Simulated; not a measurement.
**Molecular dynamics of La$_{2}$MgGeO$_{6}$**

Input:

```yaml
crystal:
  lattice:
    - [-5.62275, -3.246296, 4.53203]
    - [5.62275, -3.246296, 4.53203]
    - [0.0, 6.492592, 4.53203]
  atoms:
    - { symbol: La, position: [0.752, 0.752, 0.752] }
    - { symbol: La, position: [0.248, 0.248, 0.248] }
    - { symbol: Mg, position: [0.0, 0.0, 0.0] }
    - { symbol: Ge, position: [0.503, 0.503, 0.503] }
    - { symbol: O, position: [0.522, 0.7395, 0.4725] }
    - { symbol: O, position: [0.4725, 0.522, 0.7395] }
    - { symbol: O, position: [0.7395, 0.4725, 0.522] }
    - { symbol: O, position: [0.5295, 0.4715, 0.266] }
    - { symbol: O, position: [0.266, 0.5295, 0.4715] }
    - { symbol: O, position: [0.4715, 0.266, 0.5295] }
    - { symbol: La, position: [0.252, 0.252, 0.752] }
    - { symbol: La, position: [0.748, 0.748, 0.248] }
    - { symbol: Mg, position: [0.5, 0.5, 0.0] }
    - { symbol: Ge, position: [0.003, 0.003, 0.503] }
    - { symbol: O, position: [0.022, 0.2395, 0.4725] }
    - { symbol: O, position: [0.9725, 0.022, 0.7395] }
    - { symbol: O, position: [0.2395, 0.9725, 0.522] }
    - { symbol: O, position: [0.0295, 0.9715, 0.266] }
    - { symbol: O, position: [0.766, 0.0295, 0.4715] }
    - { symbol: O, position: [0.9715, 0.766, 0.5295] }
    - { symbol: La, position: [0.252, 0.752, 0.252] }
    - { symbol: La, position: [0.748, 0.248, 0.748] }
    - { symbol: Mg, position: [0.5, 0.0, 0.5] }
    - { symbol: Ge, position: [0.003, 0.503, 0.003] }
    - { symbol: O, position: [0.022, 0.7395, 0.9725] }
    - { symbol: O, position: [0.9725, 0.522, 0.2395] }
    - { symbol: O, position: [0.2395, 0.4725, 0.022] }
    - { symbol: O, position: [0.0295, 0.4715, 0.766] }
    - { symbol: O, position: [0.766, 0.5295, 0.9715] }
    - { symbol: O, position: [0.9715, 0.266, 0.0295] }
    - { symbol: La, position: [0.752, 0.252, 0.252] }
    - { symbol: La, position: [0.248, 0.748, 0.748] }
    - { symbol: Mg, position: [0.0, 0.5, 0.5] }
    - { symbol: Ge, position: [0.503, 0.003, 0.003] }
    - { symbol: O, position: [0.522, 0.2395, 0.9725] }
    - { symbol: O, position: [0.4725, 0.022, 0.2395] }
    - { symbol: O, position: [0.7395, 0.9725, 0.022] }
    - { symbol: O, position: [0.5295, 0.9715, 0.766] }
    - { symbol: O, position: [0.266, 0.0295, 0.9715] }
    - { symbol: O, position: [0.4715, 0.766, 0.0295] }
basis:
  ecutwfc: 420.0
kpoints:
  mp_grid: { grid: [2, 2, 2] }
hamiltonian:
  xc: pbe
scf:
  occupations: { method: fermi_dirac, width: 0.05 }
  lower_state_search: "off"
md:
  timestep: 1
  n_steps: 80
  ensemble: npt_langevin
  temperature: 500.0
  initial_velocities: maxwell_boltzmann
  seed: 367171
  friction: 0.01
  pressure: 20.0
  fix_cell: [shape]
```

Run as:

```bash
$ dft run input.yaml --threads 4 --pin off --max-ram 10240MiB --backend cpu --events-out ev --progress --plain --runs-dir out
```

It starts from an unrelaxed structure (largest force component 0.83 eV/Å).

Output, in part (step lines):

```
md step     0: t =     0.00 fs  T =   487.5 K  F+E_penalty+E_count = -88546.63388605 eV  E_kin = 2.520570 eV  conserved = -88482.42232004 eV  P_inst = -3.1970 GPa  V = 496.3419 Å³  selection 1  (7 SCF iters)
md step     1: t =     1.00 fs  T =   470.7 K  F+E_penalty+E_count = -88546.59929131 eV  E_kin = 2.433490 eV  conserved = -88482.42234415 eV  P_inst = -3.0499 GPa  V = 496.0623 Å³  selection 1  (8 SCF iters)
md step     2: t =     2.00 fs  T =   459.0 K  F+E_penalty+E_count = -88546.57475000 eV  E_kin = 2.373296 eV  conserved = -88482.42245058 eV  P_inst = -2.7254 GPa  V = 495.1723 Å³  selection 1  (8 SCF iters)
md step     3: t =     3.00 fs  T =   450.8 K  F+E_penalty+E_count = -88546.55851557 eV  E_kin = 2.330883 eV  conserved = -88482.42295501 eV  P_inst = -2.2074 GPa  V = 493.6301 Å³  selection 1  (7 SCF iters)
md step     4: t =     4.00 fs  T =   449.8 K  F+E_penalty+E_count = -88546.54717120 eV  E_kin = 2.325849 eV  conserved = -88482.42355331 eV  P_inst = -1.4864 GPa  V = 491.4503 Å³  selection 1  (7 SCF iters)
md step     5: t =     5.00 fs  T =   439.5 K  F+E_penalty+E_count = -88546.53655693 eV  E_kin = 2.272179 eV  conserved = -88482.42439430 eV  P_inst = -0.5733 GPa  V = 488.6374 Å³  selection 1  (5 SCF iters)
md step     6: t =     6.00 fs  T =   433.6 K  F+E_penalty+E_count = -88546.51309550 eV  E_kin = 2.241773 eV  conserved = -88482.42533156 eV  P_inst = 0.5426 GPa  V = 485.2674 Å³  selection 1  (5 SCF iters)
md step     7: t =     7.00 fs  T =   434.5 K  F+E_penalty+E_count = -88546.46677487 eV  E_kin = 2.246598 eV  conserved = -88482.42618329 eV  P_inst = 1.8386 GPa  V = 481.4644 Å³  selection 1  (5 SCF iters)
[... lines left out ...]
```

The steps, from the saved trajectory:

```
time (fs)  T (K)  potential energy less start (eV)  conserved less start (meV/atom)  P (GPa)  volume (Å³)
        0    488                             0.000                             0.00     -3.2        496.3
        2    459                             0.059                             0.00     -2.7        495.2
        4    450                             0.087                            -0.03     -1.5        491.5
        6    434                             0.121                            -0.08      0.5        485.3
        8    439                             0.241                            -0.12      3.3        477.3
       10    446                             0.510                            -0.19      6.8        467.9
       12    427                             1.045                            -0.25     11.1        457.4
       14    451                             1.918                            -0.28     16.1        446.4
       16    465                             3.163                            -0.30     21.7        435.6
       18    452                             4.755                            -0.27     27.5        425.4
       20    425                             6.597                            -0.22     33.5        416.1
       22    409                             8.509                            -0.15     39.1        408.1
       24    389                            10.210                            -0.05     43.7        402.1
       26    377                            11.414                             0.01     46.7        398.3
       28    374                            12.005                             0.05     48.1        396.7
       30    380                            11.921                             0.04     47.8        397.1
       32    388                            11.159                            -0.01     45.7        399.6
       34    404                             9.796                            -0.08     42.0        404.3
       36    432                             8.104                            -0.16     37.2        410.8
       38    482                             6.341                            -0.22     32.0        418.5
       40    504                             4.693                            -0.27     26.5        427.4
       42    493                             3.339                            -0.25     21.3        436.8
       44    446                             2.352                            -0.22     16.6        446.3
       46    433                             1.705                            -0.18     12.4        455.5
       48    413                             1.335                            -0.13      8.9        464.0
       50    374                             1.197                            -0.07      6.1        471.4
       52    309                             1.185                            -0.02      3.8        477.3
       54    290                             1.201                             0.01      2.3        481.4
       56    272                             1.215                             0.03      1.4        483.6
       58    304                             1.163                             0.02      1.1        483.7
       60    324                             1.077                             0.00      1.5        481.6
       62    347                             1.008                            -0.03      2.6        477.7
       64    361                             1.021                            -0.07      4.3        472.2
       66    371                             1.192                            -0.11      6.7        465.3
       68    406                             1.582                            -0.16      9.9        457.3
       70    426                             2.257                            -0.20     13.9        448.6
       72    420                             3.252                            -0.20     18.4        439.5
       74    426                             4.521                            -0.19     23.6        430.4
       76    432                             5.952                            -0.14     28.9        422.0
       78    476                             7.368                            -0.09     33.9        414.8
       80    506                             8.577                            -0.04     38.2        409.1
```

The run went to its last step. The conserved energy stayed within 0.31 meV per atom of its start (net change -0.041 meV per atom), so the integration is sound. The mean temperature of the second half is 21 % below the set value. A run of 0.08 ps of so small a system gives no equilibrium averages. The cell's volume went from 496 to 409 Å³.

Mean squared displacements from the first frame to the last, about the centre of mass, the cell's change included: La 0.06 Å², Mg 0.08 Å², Ge 0.07 Å², O 0.09 Å².

Last frame:

```xyz
40
Lattice="-5.2719 -3.0437 4.2493 5.2719 -3.0437 4.2493 0.0000 6.0875 4.2493" Properties=species:S:1:pos:R:3
La 0.020 0.056 9.569
La -0.061 -0.040 3.119
Mg 0.043 0.070 -0.012
Ge 0.087 0.021 6.392
O 1.383 -0.919 7.348
O 0.492 1.537 7.399
O -1.125 -0.554 7.630
O -0.245 -1.473 5.351
O 1.408 0.534 5.176
O -1.307 0.871 5.527
La -0.005 3.050 5.342
La 0.013 -2.920 7.595
Mg 0.024 -3.046 4.295
Ge 0.031 3.022 2.169
O 1.442 2.063 2.937
O -5.070 1.370 7.528
O 4.036 -0.768 7.528
O 5.166 -1.456 5.248
O -3.863 0.637 5.336
O -1.295 -2.265 9.718
La 2.685 -1.547 5.296
La -2.622 1.460 7.431
Mg -2.582 1.560 4.329
Ge 2.723 -1.468 2.156
O 3.830 3.662 7.377
O -2.352 -3.033 7.406
O 1.292 -2.037 3.157
O 2.467 3.083 5.333
O -1.129 2.011 9.540
O -3.626 -3.504 5.299
La -2.614 -1.504 5.281
La 2.707 1.490 7.417
Mg 2.646 1.538 4.262
Ge -2.617 -1.531 2.120
O -1.363 3.596 7.381
O -2.311 -0.001 3.156
O 1.365 -5.178 7.423
O 2.440 0.189 9.375
O -0.990 5.263 5.346
O 1.466 -3.505 5.438
```

Time of the run: 16 min on 4 threads of Intel(R) Xeon(R) Platinum 8259CL CPU @ 2.50GHz (Skylake/Cascade Lake), with other jobs on the host, peak memory 3.1 GiB.
